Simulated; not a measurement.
# ThTe: LAPW beside PAW, part 2 of 2

Does the method matter for ThTe? The same cell, functional and mesh are run with LAPW, all electrons, frozen-core PAW and all-electron PAW on datasets made for the crystal.

DFT PBE; a database cell (COD). «Crystal datasets» are all-electron PAW datasets made for this crystal.

### 3 Frozen-core PAW

Input file input.yaml:

```yaml
crystal:
  lattice:
    - [3.827, 0.0, 0.0]
    - [0.0, 3.827, 0.0]
    - [0.0, 0.0, 3.827]
  atoms:
    - { symbol: Th, position: [0.0, 0.0, 0.0] }
    - { symbol: Te, position: [0.5, 0.5, 0.5] }
kpoints:
  mp_grid: { grid: [9, 9, 9] }
  band_path:
    path:
      - [0.0, 0.0, 0.0]
      - [0.0, 0.5, 0.0]
      - [0.5, 0.5, 0.0]
      - [0.0, 0.0, 0.0]
      - [0.5, 0.5, 0.5]
      - [0.0, 0.5, 0.0]
      - [0.5, 0.5, 0.5]
      - [0.5, 0.5, 0.0]
    npoints: 14
scf:
  occupations: { method: fermi_dirac, width: 0.05 }
hamiltonian:
  xc: pbe
  pseudopotentials: { kind: paw }
output:
  forces: true
  stress: true
  eigenvalues: true
  efg: { contact_densities: true }
  populations: true
  bader: true
  dos: { projected: true, de: 0.2, e_range: [-14, 8] }
  write_density: true
  write_potential: true
  elf: true
  volumetric_format: npy
```

The run is started by

```sh
> dft run input.yaml --threads 1 --pin off --max-ram 2048MiB --backend cpu --events-out ev --progress --plain --runs-dir out
```

What it wrote:

```text
Th: projections on atomic orbitals take those of the free atom [Xe 4f14 5d10] 5f0 6s2 6p6 6d2 7s2, of charge +0.00 (hamiltonian.pseudopotentials.projection_atoms); the dataset's partial waves leave at most 9.8e-5 of an orbital's norm unspanned inside its sphere
Te, Th: output.efg is read without spin–orbit coupling, which moves field gradients at and beside such atoms by some per cent and up to a factor of two; PAW files take it under magnetization.noncollinear and magnetization.spin_orbit
Engine: dft
Pseudopotentials: kind: paw
Pseudopotential: Th, paw, valence charge 12, recommended cutoff 420 eV (normal)
Pseudopotential: Te, paw, valence charge 16, recommended cutoff 420 eV (normal)
Functional definition: PBE
  parameter kappa = 0.804
  parameter beta = 0.06672455060314922
  exchange = pbe_x(kappa = kappa, mu = beta*pi^2/3)
  correlation = pbe_c(beta = beta)
Crystal: 2 atoms, lattice volume = 56.050 Å³
Basis set: ecut = 420 eV, 1045 PW (Γ), exchange–correlation on 54×54×54 points (8 copies of the dense FFT grid, shifted against one another)
Bands: 18, of which v1, the nominal top of the filled ones, is band 14 counted from 1 (13 counted from 0)
Symmetry: 48 space group operations
Space group: Pm-3m (ITA 221), of the structure as read, at distance tolerance 3.8e-5 Å
k-points: 35 of 729
Non-local potential: Th, projectors of the file, l = 0: 3, l = 1: 2, l = 2: 2, l = 3: 3
Non-local potential: Te, projectors of the file, l = 0: 2, l = 1: 2, l = 2: 2, l = 3: 2
PAW form: soft (Blöchl's): semilocal exchange-correlation on the pseudo side does not see the compensation charge
PAW one-centre angular grid: Th, 590 points (default); XC on 64 Gauss nodes
PAW one-centre angular grid: Te, 590 points (default); XC on 64 Gauss nodes
Initial density: superposition of atomic densities (neutral atoms: chi_scale 0, normalization atom), corrected by the library's trained network
Initial wavefunctions: pseudopotential atomic-orbital guess
Functional: x = pbe(κ = 0.804, μ = 0.2195149727645171), c = pbe(β = 0.06672455060314922)
SCF iter   1: F=—  HF=-20215.807104 eV  |F-HF|=—  |Δ(HF+E_count)|=         —  Δρ=5.27e-3  dr2=1.33e-2  ethr=1.77e-3  ⟨swp⟩=5.5  Hψ=2911  notcnv=0
preconditioner: auto → Kerker (q_TF=auto, 2.430 Å⁻¹)  [metal: Δε(μ)=0.030 eV  Ē_g=11.019 eV  σ=0.050 eV  W_gap=0.15  n_scr=18 (ndim 8)  ℏωp=19.8 eV  f_vac=0.000  D(μ)=1.61/eV (n_scr^D=6)]
SCF iter   2: F=—  HF=-20215.805072 eV  |F-HF|=—  |Δ(HF+E_count)|=   2.03e-3  Δρ=3.21e-3  dr2=5.24e-3  ethr=4.76e-5  ⟨swp⟩=2.3  Hψ=1348  notcnv=0
SCF iter   3: F=—  HF=-20215.804349 eV  |F-HF|=—  |Δ(HF+E_count)|=   7.23e-4  Δρ=4.87e-4  dr2=1.38e-4  ethr=1.87e-5  ⟨swp⟩=2.3  Hψ=1127  notcnv=0
SCF iter   4: F=—  HF=-20215.804330 eV  |F-HF|=—  |Δ(HF+E_count)|=   1.94e-5  Δρ=1.89e-4  dr2=2.39e-5  ethr=4.94e-7  ⟨swp⟩=2.0  Hψ=956  notcnv=0
SCF iter   5: F=—  HF=-20215.804354 eV  |F-HF|=—  |Δ(HF+E_count)|=   2.38e-5  Δρ=5.14e-5  dr2=7.48e-7  ethr=8.54e-8  ⟨swp⟩=2.0  Hψ=810  notcnv=0
SCF iter   6: F=-20215.804354 eV  HF=-20215.804354 eV  |F-HF|=7.45e-8  |Δ(HF+E_count)|=   2.85e-7  Δρ=1.24e-5  dr2=8.33e-8  ethr=3.57e-10  ⟨swp⟩=12.6  Hψ=5408  notcnv=0
SCF 1 converged in 6 iterations: F = -20215.804354 eV  dr2 = 8.33e-8
  Residual-converged pass: ⟨swp⟩=1.1  Hψ=772  notcnv=0  max |occ|·‖R‖ = 7.1e-9 eV (tolerance 1.0e-8 eV)  dr2=8.33e-8  dr2_onsite=5.90e-8  max |Δocc| = 5.3e-10
NSCF: frozen V_eff on 99 k-points
SCF converged after 6 iterations
Free energy (F): -20215.804354 eV
Harris-Foulkes:  -20215.804354 eV  (|F-HF|=7.45e-8)
Internal energy: -20215.792378 eV  (E = F + TS)
E sigma→0 (E₀):  -20215.798366 eV
Entropy (-TS):   -0.011976 eV (-5.988 meV/atom)
Fermi energy:    15.695219 eV
--- Per-component energies (eV) ---
  E_band       = -173.726772
  E_kinetic    = 408.075069
  E_local      = -1344.128632  (includes V_loc(G=0)·N_el)
  E_nonlocal   = -151.778572
  E_hartree    = 812.786439
  E_xc         = -514.462927
  E_vxc        = -283.748239  (∫ρ·V_xc dr)
  E_paw        = -16711.793486  (= ΣΔE_a)
  E_vpaw       = -427.707308  (= ΣTr[D̂ρ^β])
  E_aug_tail   = -0.000186  (compensation charges beyond the density's cutoff)
  E_ewald      = -2714.490083
  E_smearing   = -0.011976  (= −TS)
  E_closure    = -0.000000  (closes the sum)
  Σ components = -20215.804354   (vs F -20215.804354, Δ=0.00e0)
--- Forces (eV/Å), atoms counted from 1 ---
  atom   1  Th    -0.00000000     0.00000000     0.00000000
  atom   2  Te     0.00000000     0.00000000    -0.00000000
  max |Σ_I F_I| component: 2.48e-29 eV/Å
--- Stress (GPa, compression-positive) ---
        1.831208      -0.000000       0.000000
        0.000000       1.831208       0.000000
        0.000000       0.000000       1.831208
  P = ⅓ Tr σ = 1.8312 GPa (18.312 kbar)
--- PAW observables at the nuclei: V_zz in 10²¹ V/m², potentials from the cell's mean, atoms counted from 1 ---
  atom   1  Th V_zz =    -0.000000   η = 0.0000   by run symmetry: forbidden
            electrostatic potential = -20420.564057 V   contact ρ = 31074719.936266 e/Å³
  atom   2  Te V_zz =    -0.000000   η = 0.0000   by run symmetry: forbidden
            electrostatic potential = -8656.153010 V   contact ρ = 1468703.273591 e/Å³
--- Band table (eV; the first three rows and the last of 35) ---
  k-point 0: bands = ["-24.4068", "-21.8405", "-21.8405", "-21.8405", "-21.8365", "-21.8365", "-2.0741", "-2.0741", "-2.0741", "2.5478", "13.5958", "13.5958", "13.6949", "13.6949", "13.6949", "17.0363", "17.0363", "17.0363"]
  k-point 1: bands = ["-24.4027", "-21.8408", "-21.8408", "-21.8405", "-21.8365", "-21.8356", "-2.2145", "-2.0614", "-2.0614", "2.7312", "12.5929", "13.5871", "13.5871", "13.6720", "14.3100", "16.9518", "17.0183", "17.0183"]
  k-point 2: bands = ["-24.3924", "-21.8415", "-21.8415", "-21.8405", "-21.8364", "-21.8334", "-2.5364", "-2.0289", "-2.0289", "3.1910", "11.2189", "13.3134", "13.3134", "13.8905", "15.2160", "16.7046", "17.0035", "17.0035"]
  k-point 34: bands = ["-24.3088", "-21.8448", "-21.8448", "-21.8444", "-21.8252", "-21.8252", "-2.5977", "-2.5871", "-2.5871", "4.4107", "9.9093", "9.9093", "10.1283", "17.0582", "17.0996", "17.0996", "17.7234", "17.7406"]
--- Löwdin populations: 2 sites ---
  site symbol       q [e]
     0     Th     12.1977
     1     Te     15.7312
  spilling = 0.002538 (of n_electrons = 28.000000)
--- Bader charges: 2 sites ---
  site symbol  charge [e]  shift [e]
     0     Th      1.1156     0.0000
     1     Te     -1.1156     0.0000
  estimated error of the sums over rays = 4.0e-4 e
```

Wall time 20 s (1 thread of Intel Xeon Platinum 8488C (Sapphire Rapids), shared host); peak memory 0.51 GiB.

Result: pressure 1.83 GPa; no gap.

```tsv
atom	Bader charge (e)	basin volume (Å³)
Th1	+1.12	26.09
Te2	-1.12	29.96
```

Density in a lattice plane of the grid's cell (edges 3.83 and 3.83 Å, at 0.000 of the third edge), which holds Th.

Values in e/Å³, 12 rows by 12 columns:
```
0.86 1.21 1.50 0.88 0.34 0.17 0.14 0.17 0.34 0.88 1.50 1.21
1.52 1.50 1.13 0.52 0.23 0.14 0.12 0.14 0.23 0.52 1.13 1.50
1.07 0.88 0.52 0.24 0.14 0.11 0.11 0.11 0.14 0.24 0.52 0.88
0.41 0.34 0.23 0.14 0.11 0.10 0.10 0.10 0.11 0.14 0.23 0.34
0.19 0.17 0.14 0.11 0.10 0.10 0.10 0.10 0.10 0.11 0.14 0.17
0.15 0.14 0.12 0.11 0.10 0.10 0.10 0.10 0.10 0.11 0.12 0.14
0.19 0.17 0.14 0.11 0.10 0.10 0.10 0.10 0.10 0.11 0.14 0.17
0.41 0.34 0.23 0.14 0.11 0.10 0.10 0.10 0.11 0.14 0.23 0.34
1.07 0.88 0.52 0.24 0.14 0.11 0.11 0.11 0.14 0.24 0.52 0.88
1.52 1.50 1.13 0.52 0.23 0.14 0.12 0.14 0.23 0.52 1.13 1.50
0.86 1.21 1.50 0.88 0.34 0.17 0.14 0.17 0.34 0.88 1.50 1.21
0.57 0.86 1.52 1.07 0.41 0.19 0.15 0.19 0.41 1.07 1.52 0.86
```
Columns run along the first of these edges and rows up along the second, over one cell in 12 and 12 even steps from the bottom left corner. Atoms in the plane (fractional): Th at (0.00, 0.00).

ELF in the same plane.

Ten even steps from '0' (0.00) to '9' (0.85):
```
001589975444444457998510
125799864333433346899752
788998643223332234689988
999986421122222112468999
998764211112221111246789
776532111111111111123567
554321111111111111112345
443221111111111111112234
443322211111111111222334
444332211111111111223344
443322211111111111222334
443221111111111111112234
554321111111111111112345
776532111111111111123567
998764211112221111246789
999986421122222112468999
788998643223332234689988
125799864333433346899752
001589975444444457998510
001489986444444468998410
```
Columns run along the first of these edges and rows up along the second, over one cell in 24 and 20 even steps from the bottom left corner. Atoms in the plane (fractional): Th at (0.00, 0.00).

Both are smooth fields of the valence electrons: close to the nuclei they are not physical.

Maxima of ELF outside the ion cores: 0.64 beside Te, off the lines to its neighbours, 1.3 Å from Te.

### 4 All-electron PAW on datasets made for the crystal

Changes to input.yaml since step 3:

```diff
@@ -20,3 +20,3 @@
       - [0.5, 0.5, 0.0]
-    npoints: 14
+    npoints: 8
 scf:
@@ -25,3 +25,3 @@
   xc: pbe
-  pseudopotentials: { kind: paw }
+  pseudopotentials: { kind: all_electron, datasets: crystal }
 output:
@@ -31,8 +31 @@
   efg: { contact_densities: true }
-  populations: true
-  bader: true
-  dos: { projected: true, de: 0.2, e_range: [-14, 8] }
-  write_density: true
-  write_potential: true
-  elf: true
-  volumetric_format: npy
```

The run is started by

```sh
> dft run input.yaml --threads 1 --pin off --max-ram 2048MiB --backend cpu --events-out ev --progress --plain --runs-dir out
```

What it wrote, shortened:

```text
[...]
band count auto-derived: 27 (N_el = 28.0; filled up to band 14; 18 by the electrons, moments and atoms)
Te, Th: output.efg is read without spin–orbit coupling, which moves field gradients at and beside such atoms by some per cent and up to a factor of two; PAW files take it under magnetization.noncollinear and magnetization.spin_orbit
[...]
Pseudopotentials: kind: all_electron
Pseudopotential: Th, paw, valence charge 12, recommended cutoff 280 eV (normal), Koelling and Harmon's equation, gaussian nucleus
Pseudopotential: Te, paw, valence charge 16, recommended cutoff 280 eV (normal), Koelling and Harmon's equation, gaussian nucleus
Functional definition: PBE
[...]
Crystal: 2 atoms, lattice volume = 56.050 Å³
Basis set: ecut = 280 eV, 619 PW (Γ), exchange–correlation on 48×48×48 points (8 copies of the dense FFT grid, shifted against one another)
[...]
Fermi energy:    20.000783 eV
[...]
  The terms above E_closure are by the made datasets' own strengths, without shells solved beside the bands.
--- Forces (eV/Å), atoms counted from 1 ---
  atom   1  Th    -0.00000000    -0.00000000     0.00000000
  atom   2  Te     0.00000000    -0.00000000     0.00000000
[...]
--- Stress (GPa, compression-positive) ---
        1.883914       0.000000      -0.000000
        0.000000       1.883914       0.000000
       -0.000000       0.000000       1.883914
  P = ⅓ Tr σ = 1.8839 GPa (18.839 kbar)
--- PAW observables at the nuclei: V_zz in 10²¹ V/m², potentials from the cell's mean, atoms counted from 1 ---
  atom   1  Th V_zz =    +0.000000   η = 0.0000   by run symmetry: forbidden
            electrostatic potential = -20420.787686 V   contact ρ = 31047182.366282 e/Å³
  atom   2  Te V_zz =    +0.000000   η = 0.0000   by run symmetry: forbidden
            electrostatic potential = -8656.117393 V   contact ρ = 1468544.390372 e/Å³
--- Band table (eV; the first three rows and the last of 35) ---
[... band rows left out ...]
[...]
```

Wall time 18 s (1 thread of Intel Xeon Platinum 8488C (Sapphire Rapids), shared host); peak memory 0.57 GiB.

This run gives: pressure 1.88 GPa; no gap.

```tsv
atom	contact density (e/Å³)
Th1	3.104718e+07
Te2	1468544
```

### 5 Side by side

```
          method  pressure (GPa)  SCF cycles, all passes
            LAPW            1.89                      10
             PAW            1.83                       6
crystal datasets            1.88                      10
```

### 6 Summary of results

This closing draws on all 2 parts.

| quantity | value |
| --- | --- |
| pressure | LAPW 1.89, PAW 1.83, crystal datasets 1.88 GPa |
| gap (LAPW) | none |
| Bader charges (PAW) | Th1 +1.12, Te2 -1.12 e |
| highest ELF (PAW) | 0.64, 1.28 Å from Te |

**Reading.** The pressure of 1.9 GPa pushes the cell to expand, with the atoms held in place. Bands cross the Fermi level: the crystal is a metal at this level. Th 6d carries the largest share, 56 %, of the projected states within 0.3 eV of the Fermi level. In pressure, PAW differs from LAPW by -0.05 GPa. Spin-orbit coupling is left out, though the cell holds Th; in elements this heavy it can shift bands and gaps by tenths of an eV.
